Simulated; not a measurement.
# AgCl: the potential curve near its minimum

The task, for AgCl: the potential curve near its minimum.

Program: an electronic-structure code. Level of theory: the levels named in each step. These are calculated values, not measurements.

**What was measured.**

Liu, Meijer, Perez-Rios, Phys. Chem. Chem. Phys. 22 (2020) 24191 reports, for the gas of AgCl: dipole moment 6.08 D.

The runs below are set against these values where they give the same quantity.

### Step 1. Starting point

Bond lengths: Cl1–Ag2 2.210 Å.

As a file:

```xyz
2

Cl    0.0000    0.0000    0.0000
Ag    0.0000    0.0000    2.2098
```

### Step 2. A rough first relaxation, PBE-D4/def2-SVP

This run stands in another session on the same molecule. It ended at:

```xyz
2

Cl    0.0000    0.0000   -0.0446
Ag    0.0000    0.0000    2.2544
```

### Step 3. Relaxation, PBE0-D4/def2-TZVPP

This run stands in another session on the same molecule. It ended at:

```xyz
2

Cl    0.0000    0.0000   -0.0373
Ag    0.0000    0.0000    2.2471
```

### Step 4. Bond length 2.0102 Å, PBE0-D4/def2-QZVPP

Contents of input.yaml:

```yaml
crystal:
  periodic: [false, false, false]
  atoms:
    - { symbol: Cl, position_ang: [0.0, 0.0, 0.0] }
    - { symbol: Ag, position_ang: [0.0, 0.0, 2.0102] }
basis:
  gaussian: { orbitals: def2-QZVPP.json }
hamiltonian:
  xc: pbe0
  dispersion: d4
```

On the command line:

```console
$ dft run input.yaml --threads 4 --pin off --max-ram 10240MiB --backend cpu --events-out ev --progress --plain --runs-dir out
```

What it wrote (excerpt; [...] marks lines left out):

```text
Warning: RAYON_NUM_THREADS=4 ignored (pool sized by the plan → 4); use --threads N
[...]
Functional definition: PBE0
[...]
824 factors; their error is unknown
[...]
mean field -16519.26637645 eV, -607.0718421736 hartree, gradient 6.2e-5 eV, S^2 0.000000; 0 other end points of the search recorded, 0 dependent functions left out
reference -16519.26640780 eV, -607.0718433255 hartree; 18, 18 occupied and 140, 140 virtual orbitals, 824 factors
Total energy: -16519.29684585 eV, -607.0729619035 hartree
```

It took 1.3 s on 4 threads of Intel Xeon at 2.70GHz, shared host; peak memory 0.29 GiB.

### Step 5. Bond length 2.1016 Å, PBE0-D4/def2-QZVPP

input.yaml, as its differences from that of step 4:

```diff
@@ -4,3 +4,3 @@
     - { symbol: Cl, position_ang: [0.0, 0.0, 0.0] }
-    - { symbol: Ag, position_ang: [0.0, 0.0, 2.0102] }
+    - { symbol: Ag, position_ang: [0.0, 0.0, 2.1016] }
 basis:
```

On the command line:

```console
$ dft run input.yaml --threads 4 --pin off --max-ram 10240MiB --backend cpu --events-out ev --progress --plain --runs-dir out
```

What it wrote (excerpt; [...] marks lines left out):

```text
Warning: RAYON_NUM_THREADS=4 ignored (pool sized by the plan → 4); use --threads N
[...]
[... 1 set-up line as earlier in the session ...]
[...]
824 factors; their error is unknown
[...]
mean field -16519.65057611 eV, -607.0859612507 hartree, gradient 5.3e-5 eV, S^2 0.000000; 0 other end points of the search recorded, 0 dependent functions left out
reference -16519.65060776 eV, -607.0859624139 hartree; 18, 18 occupied and 140, 140 virtual orbitals, 824 factors
Total energy: -16519.68097132 eV, -607.0870782539 hartree
```

Run time: 1.2 s. Hardware: 4 threads of Intel Xeon at 2.70GHz, shared host; peak memory 0.29 GiB.

### Step 6. Bond length 2.1816 Å, PBE0-D4/def2-QZVPP

input.yaml, as its differences from that of step 5:

```diff
@@ -4,3 +4,3 @@
     - { symbol: Cl, position_ang: [0.0, 0.0, 0.0] }
-    - { symbol: Ag, position_ang: [0.0, 0.0, 2.1016] }
+    - { symbol: Ag, position_ang: [0.0, 0.0, 2.1816] }
 basis:
```

On the command line:

```console
$ dft run input.yaml --threads 4 --pin off --max-ram 10240MiB --backend cpu --events-out ev --progress --plain --runs-dir out
```

What it wrote (excerpt; [...] marks lines left out):

```text
Warning: RAYON_NUM_THREADS=4 ignored (pool sized by the plan → 4); use --threads N
[...]
[... 1 set-up line as earlier in the session ...]
[...]
824 factors; their error is unknown
[...]
mean field -16519.82215210 eV, -607.0922665521 hartree, gradient 6.4e-5 eV, S^2 0.000000; 0 other end points of the search recorded, 0 dependent functions left out
reference -16519.82218398 eV, -607.0922677237 hartree; 18, 18 occupied and 140, 140 virtual orbitals, 824 factors
Total energy: -16519.85247420 eV, -607.0933808688 hartree
```

Wall time 1.4 s (4 threads of Intel Xeon at 2.70GHz, shared host); peak memory 0.29 GiB.

### Step 7. Bond length 2.2387 Å, PBE0-D4/def2-QZVPP

input.yaml, as its differences from that of step 6:

```diff
@@ -4,3 +4,3 @@
     - { symbol: Cl, position_ang: [0.0, 0.0, 0.0] }
-    - { symbol: Ag, position_ang: [0.0, 0.0, 2.1816] }
+    - { symbol: Ag, position_ang: [0.0, 0.0, 2.2387] }
 basis:
```

On the command line:

```console
$ dft run input.yaml --threads 4 --pin off --max-ram 10240MiB --backend cpu --events-out ev --progress --plain --runs-dir out
```

What it wrote (excerpt; [...] marks lines left out):

```text
Warning: RAYON_NUM_THREADS=4 ignored (pool sized by the plan → 4); use --threads N
[...]
[... 1 set-up line as earlier in the session ...]
[...]
824 factors; their error is unknown
[...]
mean field -16519.87597238 eV, -607.0942444110 hartree, gradient 7.7e-5 eV, S^2 0.000000; 0 other end points of the search recorded, 0 dependent functions left out
reference -16519.87600445 eV, -607.0942455895 hartree; 18, 18 occupied and 140, 140 virtual orbitals, 824 factors
Total energy: -16519.90623796 eV, -607.0953566505 hartree
```

Wall time 1.5 s (4 threads of Intel Xeon at 2.70GHz, shared host); peak memory 0.29 GiB.

### Step 8. Bond length 2.2844 Å, PBE0-D4/def2-QZVPP

input.yaml, as its differences from that of step 7:

```diff
@@ -4,3 +4,3 @@
     - { symbol: Cl, position_ang: [0.0, 0.0, 0.0] }
-    - { symbol: Ag, position_ang: [0.0, 0.0, 2.2387] }
+    - { symbol: Ag, position_ang: [0.0, 0.0, 2.2844] }
 basis:
```

On the command line:

```console
$ dft run input.yaml --threads 4 --pin off --max-ram 10240MiB --backend cpu --events-out ev --progress --plain --runs-dir out
```

What it wrote (excerpt; [...] marks lines left out):

```text
Warning: RAYON_NUM_THREADS=4 ignored (pool sized by the plan → 4); use --threads N
[...]
[... 1 set-up line as earlier in the session ...]
[...]
824 factors; their error is unknown
[...]
mean field -16519.88720425 eV, -607.0946571744 hartree, gradient 6.4e-5 eV, S^2 0.000000; 0 other end points of the search recorded, 0 dependent functions left out
reference -16519.88723649 eV, -607.0946583593 hartree; 18, 18 occupied and 140, 140 virtual orbitals, 824 factors
Total energy: -16519.91742265 eV, -607.0957676801 hartree
```

Run time: 1.3 s. Hardware: 4 threads of Intel Xeon at 2.70GHz, shared host; peak memory 0.29 GiB.

### Step 9. Bond length 2.3415 Å, PBE0-D4/def2-QZVPP

input.yaml, as its differences from that of step 8:

```diff
@@ -4,3 +4,3 @@
     - { symbol: Cl, position_ang: [0.0, 0.0, 0.0] }
-    - { symbol: Ag, position_ang: [0.0, 0.0, 2.2844] }
+    - { symbol: Ag, position_ang: [0.0, 0.0, 2.3415] }
 basis:
```

On the command line:

```console
$ dft run input.yaml --threads 4 --pin off --max-ram 10240MiB --backend cpu --events-out ev --progress --plain --runs-dir out
```

What it wrote (excerpt; [...] marks lines left out):

```text
Warning: RAYON_NUM_THREADS=4 ignored (pool sized by the plan → 4); use --threads N
[...]
[... 1 set-up line as earlier in the session ...]
[...]
824 factors; their error is unknown
[...]
mean field -16519.86960560 eV, -607.0940104359 hartree, gradient 5.4e-5 eV, S^2 0.000000; 0 other end points of the search recorded, 0 dependent functions left out
reference -16519.86963811 eV, -607.0940116308 hartree; 18, 18 occupied and 140, 140 virtual orbitals, 824 factors
Total energy: -16519.89976428 eV, -607.0951187470 hartree
```

Run time: 2 s. Hardware: 4 threads of Intel Xeon at 2.70GHz, shared host; peak memory 0.29 GiB.

### Step 10. Bond length 2.41 Å, PBE0-D4/def2-QZVPP

input.yaml, as its differences from that of step 9:

```diff
@@ -4,3 +4,3 @@
     - { symbol: Cl, position_ang: [0.0, 0.0, 0.0] }
-    - { symbol: Ag, position_ang: [0.0, 0.0, 2.3415] }
+    - { symbol: Ag, position_ang: [0.0, 0.0, 2.41] }
 basis:
```

On the command line:

```console
$ dft run input.yaml --threads 4 --pin off --max-ram 10240MiB --backend cpu --events-out ev --progress --plain --runs-dir out
```

What it wrote (excerpt; [...] marks lines left out):

```text
Warning: RAYON_NUM_THREADS=4 ignored (pool sized by the plan → 4); use --threads N
[...]
[... 1 set-up line as earlier in the session ...]
[...]
824 factors; their error is unknown
[...]
mean field -16519.81247118 eV, -607.0919107849 hartree, gradient 5.1e-5 eV, S^2 0.000000; 0 other end points of the search recorded, 0 dependent functions left out
reference -16519.81250409 eV, -607.0919119942 hartree; 18, 18 occupied and 140, 140 virtual orbitals, 824 factors
Total energy: -16519.84256237 eV, -607.0930166155 hartree
```

Run time: 1.5 s. Hardware: 4 threads of Intel Xeon at 2.70GHz, shared host; peak memory 0.29 GiB.

### Step 11. Bond length 2.49 Å, PBE0-D4/def2-QZVPP

input.yaml, as its differences from that of step 10:

```diff
@@ -4,3 +4,3 @@
     - { symbol: Cl, position_ang: [0.0, 0.0, 0.0] }
-    - { symbol: Ag, position_ang: [0.0, 0.0, 2.41] }
+    - { symbol: Ag, position_ang: [0.0, 0.0, 2.49] }
 basis:
```

On the command line:

```console
$ dft run input.yaml --threads 4 --pin off --max-ram 10240MiB --backend cpu --events-out ev --progress --plain --runs-dir out
```

What it wrote (excerpt; [...] marks lines left out):

```text
Warning: RAYON_NUM_THREADS=4 ignored (pool sized by the plan → 4); use --threads N
[...]
[... 1 set-up line as earlier in the session ...]
[...]
824 factors; their error is unknown
[...]
mean field -16519.70944824 eV, -607.0881247614 hartree, gradient 3.0e-5 eV, S^2 0.000000; 0 other end points of the search recorded, 0 dependent functions left out
reference -16519.70948169 eV, -607.0881259907 hartree; 18, 18 occupied and 140, 140 virtual orbitals, 824 factors
Total energy: -16519.73948548 eV, -607.0892286100 hartree
```

Run time: 1.5 s. Hardware: 4 threads of Intel Xeon at 2.70GHz, shared host; peak memory 0.29 GiB.

### Step 12. Bond length 2.6042 Å, PBE0-D4/def2-QZVPP

input.yaml, as its differences from that of step 11:

```diff
@@ -4,3 +4,3 @@
     - { symbol: Cl, position_ang: [0.0, 0.0, 0.0] }
-    - { symbol: Ag, position_ang: [0.0, 0.0, 2.49] }
+    - { symbol: Ag, position_ang: [0.0, 0.0, 2.6042] }
 basis:
```

On the command line:

```console
$ dft run input.yaml --threads 4 --pin off --max-ram 10240MiB --backend cpu --events-out ev --progress --plain --runs-dir out
```

What it wrote (excerpt; [...] marks lines left out):

```text
Warning: RAYON_NUM_THREADS=4 ignored (pool sized by the plan → 4); use --threads N
[...]
[... 1 set-up line as earlier in the session ...]
[...]
824 factors; their error is unknown
[...]
mean field -16519.51862973 eV, -607.0811123108 hartree, gradient 3.1e-5 eV, S^2 0.000000; 0 other end points of the search recorded, 0 dependent functions left out
reference -16519.51866406 eV, -607.0811135725 hartree; 18, 18 occupied and 140, 140 virtual orbitals, 824 factors
Total energy: -16519.54876565 eV, -607.0822197854 hartree
```

Run time: 1.4 s. Hardware: 4 threads of Intel Xeon at 2.70GHz, shared host; peak memory 0.29 GiB.

### Step 13. Bond length 2.0102 Å, PBE-D4/def2-QZVPP

Contents of input.yaml:

```yaml
crystal:
  periodic: [false, false, false]
  atoms:
    - { symbol: Cl, position_ang: [0.0, 0.0, 0.0] }
    - { symbol: Ag, position_ang: [0.0, 0.0, 2.0102] }
basis:
  gaussian: { orbitals: def2-QZVPP.json }
hamiltonian:
  xc: pbe
  dispersion: d4
```

On the command line:

```console
$ dft run input.yaml --threads 4 --pin off --max-ram 10240MiB --backend cpu --events-out ev --progress --plain --runs-dir out
```

What it wrote (excerpt; [...] marks lines left out):

```text
Warning: RAYON_NUM_THREADS=4 ignored (pool sized by the plan → 4); use --threads N
[...]
Functional definition: PBE
[...]
736 factors; their error is unknown
[...]
mean field -16518.81469115 eV, -607.0552430452 hartree, gradient 5.9e-5 eV, S^2 0.000000; 0 other end points of the search recorded, 0 dependent functions left out
reference -16518.81473412 eV, -607.0552446243 hartree; 18, 18 occupied and 140, 140 virtual orbitals, 736 factors
Total energy: -16518.85128778 eV, -607.0565879464 hartree
```

Wall time 1.2 s (4 threads of Intel Xeon at 2.70GHz, shared host); peak memory 0.17 GiB.

### Step 14. Bond length 2.1016 Å, PBE-D4/def2-QZVPP

input.yaml, as its differences from that of step 13:

```diff
@@ -4,3 +4,3 @@
     - { symbol: Cl, position_ang: [0.0, 0.0, 0.0] }
-    - { symbol: Ag, position_ang: [0.0, 0.0, 2.0102] }
+    - { symbol: Ag, position_ang: [0.0, 0.0, 2.1016] }
 basis:
```

On the command line:

```console
$ dft run input.yaml --threads 4 --pin off --max-ram 10240MiB --backend cpu --events-out ev --progress --plain --runs-dir out
```

What it wrote (excerpt; [...] marks lines left out):

```text
Warning: RAYON_NUM_THREADS=4 ignored (pool sized by the plan → 4); use --threads N
[...]
[... 1 set-up line as earlier in the session ...]
[...]
736 factors; their error is unknown
[...]
mean field -16519.18174059 eV, -607.0687318633 hartree, gradient 1.6e-5 eV, S^2 0.000000; 0 other end points of the search recorded, 0 dependent functions left out
reference -16519.18178385 eV, -607.0687334530 hartree; 18, 18 occupied and 140, 140 virtual orbitals, 736 factors
Total energy: -16519.21822215 eV, -607.0700725359 hartree
```

Wall time 1.2 s (4 threads of Intel Xeon at 2.70GHz, shared host); peak memory 0.17 GiB.

### Step 15. Bond length 2.1816 Å, PBE-D4/def2-QZVPP

input.yaml, as its differences from that of step 14:

```diff
@@ -4,3 +4,3 @@
     - { symbol: Cl, position_ang: [0.0, 0.0, 0.0] }
-    - { symbol: Ag, position_ang: [0.0, 0.0, 2.1016] }
+    - { symbol: Ag, position_ang: [0.0, 0.0, 2.1816] }
 basis:
```

On the command line:

```console
$ dft run input.yaml --threads 4 --pin off --max-ram 10240MiB --backend cpu --events-out ev --progress --plain --runs-dir out
```

What it wrote (excerpt; [...] marks lines left out):

```text
Warning: RAYON_NUM_THREADS=4 ignored (pool sized by the plan → 4); use --threads N
[...]
[... 1 set-up line as earlier in the session ...]
[...]
736 factors; their error is unknown
[...]
mean field -16519.34325995 eV, -607.0746675900 hartree, gradient 7.8e-5 eV, S^2 0.000000; 0 other end points of the search recorded, 0 dependent functions left out
reference -16519.34330345 eV, -607.0746691887 hartree; 18, 18 occupied and 140, 140 virtual orbitals, 736 factors
Total energy: -16519.37962572 eV, -607.0760040077 hartree
```

Run time: 1.2 s. Hardware: 4 threads of Intel Xeon at 2.70GHz, shared host; peak memory 0.17 GiB.

### Step 16. Bond length 2.2387 Å, PBE-D4/def2-QZVPP

input.yaml, as its differences from that of step 15:

```diff
@@ -4,3 +4,3 @@
     - { symbol: Cl, position_ang: [0.0, 0.0, 0.0] }
-    - { symbol: Ag, position_ang: [0.0, 0.0, 2.1816] }
+    - { symbol: Ag, position_ang: [0.0, 0.0, 2.2387] }
 basis:
```

On the command line:

```console
$ dft run input.yaml --threads 4 --pin off --max-ram 10240MiB --backend cpu --events-out ev --progress --plain --runs-dir out
```

What it wrote (excerpt; [...] marks lines left out):

```text
Warning: RAYON_NUM_THREADS=4 ignored (pool sized by the plan → 4); use --threads N
[...]
[... 1 set-up line as earlier in the session ...]
[...]
736 factors; their error is unknown
[...]
mean field -16519.39252981 eV, -607.0764782240 hartree, gradient 6.0e-5 eV, S^2 0.000000; 0 other end points of the search recorded, 0 dependent functions left out
reference -16519.39257350 eV, -607.0764798298 hartree; 18, 18 occupied and 140, 140 virtual orbitals, 736 factors
Total energy: -16519.42880423 eV, -607.0778112843 hartree
```

Wall time 1.1 s (4 threads of Intel Xeon at 2.70GHz, shared host); peak memory 0.17 GiB.

### Step 17. Bond length 2.2844 Å, PBE-D4/def2-QZVPP

input.yaml, as its differences from that of step 16:

```diff
@@ -4,3 +4,3 @@
     - { symbol: Cl, position_ang: [0.0, 0.0, 0.0] }
-    - { symbol: Ag, position_ang: [0.0, 0.0, 2.2387] }
+    - { symbol: Ag, position_ang: [0.0, 0.0, 2.2844] }
 basis:
```

On the command line:

```console
$ dft run input.yaml --threads 4 --pin off --max-ram 10240MiB --backend cpu --events-out ev --progress --plain --runs-dir out
```

What it wrote (excerpt; [...] marks lines left out):

```text
Warning: RAYON_NUM_THREADS=4 ignored (pool sized by the plan → 4); use --threads N
[...]
[... 1 set-up line as earlier in the session ...]
[...]
736 factors; their error is unknown
[...]
mean field -16519.40156268 eV, -607.0768101761 hartree, gradient 6.1e-5 eV, S^2 0.000000; 0 other end points of the search recorded, 0 dependent functions left out
reference -16519.40160655 eV, -607.0768117882 hartree; 18, 18 occupied and 140, 140 virtual orbitals, 736 factors
Total energy: -16519.43775930 eV, -607.0781403771 hartree
```

Wall time 1.1 s (4 threads of Intel Xeon at 2.70GHz, shared host); peak memory 0.17 GiB.

### Step 18. Bond length 2.3415 Å, PBE-D4/def2-QZVPP

input.yaml, as its differences from that of step 17:

```diff
@@ -4,3 +4,3 @@
     - { symbol: Cl, position_ang: [0.0, 0.0, 0.0] }
-    - { symbol: Ag, position_ang: [0.0, 0.0, 2.2844] }
+    - { symbol: Ag, position_ang: [0.0, 0.0, 2.3415] }
 basis:
```

On the command line:

```console
$ dft run input.yaml --threads 4 --pin off --max-ram 10240MiB --backend cpu --events-out ev --progress --plain --runs-dir out
```

What it wrote (excerpt; [...] marks lines left out):

```text
Warning: RAYON_NUM_THREADS=4 ignored (pool sized by the plan → 4); use --threads N
[...]
[... 1 set-up line as earlier in the session ...]
[...]
736 factors; their error is unknown
[...]
mean field -16519.38287951 eV, -607.0761235821 hartree, gradient 4.4e-5 eV, S^2 0.000000; 0 other end points of the search recorded, 0 dependent functions left out
reference -16519.38292362 eV, -607.0761252031 hartree; 18, 18 occupied and 140, 140 virtual orbitals, 736 factors
Total energy: -16519.41897474 eV, -607.0774500573 hartree
```

Run time: 1 s. Hardware: 4 threads of Intel Xeon at 2.70GHz, shared host; peak memory 0.17 GiB.

### Step 19. Bond length 2.41 Å, PBE-D4/def2-QZVPP

input.yaml, as its differences from that of step 18:

```diff
@@ -4,3 +4,3 @@
     - { symbol: Cl, position_ang: [0.0, 0.0, 0.0] }
-    - { symbol: Ag, position_ang: [0.0, 0.0, 2.3415] }
+    - { symbol: Ag, position_ang: [0.0, 0.0, 2.41] }
 basis:
```

On the command line:

```console
$ dft run input.yaml --threads 4 --pin off --max-ram 10240MiB --backend cpu --events-out ev --progress --plain --runs-dir out
```

What it wrote (excerpt; [...] marks lines left out):

```text
Warning: RAYON_NUM_THREADS=4 ignored (pool sized by the plan → 4); use --threads N
[...]
[... 1 set-up line as earlier in the session ...]
[...]
736 factors; their error is unknown
[...]
mean field -16519.32665028 eV, -607.0740571959 hartree, gradient 4.3e-5 eV, S^2 0.000000; 0 other end points of the search recorded, 0 dependent functions left out
reference -16519.32669471 eV, -607.0740588289 hartree; 18, 18 occupied and 140, 140 virtual orbitals, 736 factors
Total energy: -16519.36262359 eV, -607.0753791907 hartree
```

Run time: 1.4 s. Hardware: 4 threads of Intel Xeon at 2.70GHz, shared host; peak memory 0.17 GiB.

### Step 20. Bond length 2.49 Å, PBE-D4/def2-QZVPP

input.yaml, as its differences from that of step 19:

```diff
@@ -4,3 +4,3 @@
     - { symbol: Cl, position_ang: [0.0, 0.0, 0.0] }
-    - { symbol: Ag, position_ang: [0.0, 0.0, 2.41] }
+    - { symbol: Ag, position_ang: [0.0, 0.0, 2.49] }
 basis:
```

On the command line:

```console
$ dft run input.yaml --threads 4 --pin off --max-ram 10240MiB --backend cpu --events-out ev --progress --plain --runs-dir out
```

What it wrote (excerpt; [...] marks lines left out):

```text
Warning: RAYON_NUM_THREADS=4 ignored (pool sized by the plan → 4); use --threads N
[...]
[... 1 set-up line as earlier in the session ...]
[...]
736 factors; their error is unknown
[...]
mean field -16519.22734478 eV, -607.0704077862 hartree, gradient 3.3e-6 eV, S^2 0.000000; 0 other end points of the search recorded, 0 dependent functions left out
reference -16519.22738964 eV, -607.0704094349 hartree; 18, 18 occupied and 140, 140 virtual orbitals, 736 factors
Total energy: -16519.26319732 eV, -607.0717253428 hartree
```

Run time: 1.2 s. Hardware: 4 threads of Intel Xeon at 2.70GHz, shared host; peak memory 0.17 GiB.

### Step 21. Bond length 2.6042 Å, PBE-D4/def2-QZVPP

input.yaml, as its differences from that of step 20:

```diff
@@ -4,3 +4,3 @@
     - { symbol: Cl, position_ang: [0.0, 0.0, 0.0] }
-    - { symbol: Ag, position_ang: [0.0, 0.0, 2.49] }
+    - { symbol: Ag, position_ang: [0.0, 0.0, 2.6042] }
 basis:
```

On the command line:

```console
$ dft run input.yaml --threads 4 --pin off --max-ram 10240MiB --backend cpu --events-out ev --progress --plain --runs-dir out
```

What it wrote (excerpt; [...] marks lines left out):

```text
Warning: RAYON_NUM_THREADS=4 ignored (pool sized by the plan → 4); use --threads N
[...]
[... 1 set-up line as earlier in the session ...]
[...]
736 factors; their error is unknown
[...]
mean field -16519.04600391 eV, -607.0637436322 hartree, gradient 5.1e-5 eV, S^2 0.000000; 0 other end points of the search recorded, 0 dependent functions left out
reference -16519.04604943 eV, -607.0637453050 hartree; 18, 18 occupied and 140, 140 virtual orbitals, 736 factors
Total energy: -16519.08187568 eV, -607.0650618953 hartree
```

Wall time 1.1 s (4 threads of Intel Xeon at 2.70GHz, shared host); peak memory 0.17 GiB.

### Step 22. Bond length 2.0102 Å, r2SCAN-D4/def2-QZVPP

Contents of input.yaml:

```yaml
crystal:
  periodic: [false, false, false]
  atoms:
    - { symbol: Cl, position_ang: [0.0, 0.0, 0.0] }
    - { symbol: Ag, position_ang: [0.0, 0.0, 2.0102] }
basis:
  gaussian: { orbitals: def2-QZVPP.json }
hamiltonian:
  xc: r2scan
  dispersion: d4
```

On the command line:

```console
$ dft run input.yaml --threads 4 --pin off --max-ram 10240MiB --backend cpu --events-out ev --progress --plain --runs-dir out
```

What it wrote (excerpt; [...] marks lines left out):

```text
Warning: RAYON_NUM_THREADS=4 ignored (pool sized by the plan → 4); use --threads N
[...]
Functional definition: r2SCAN
[...]
736 factors; their error is unknown
[...]
mean field -16524.05219521 eV, -607.2477177693 hartree, gradient 4.0e-5 eV, S^2 0.000000; 0 other end points of the search recorded, 0 dependent functions left out
reference -16524.05220904 eV, -607.2477182773 hartree; 18, 18 occupied and 140, 140 virtual orbitals, 736 factors
Total energy: -16524.05891065 eV, -607.2479645571 hartree
```

It took 2.1 s on 4 threads of Intel Xeon at 2.70GHz, shared host; peak memory 0.2 GiB.

[end of part 1 of 2]
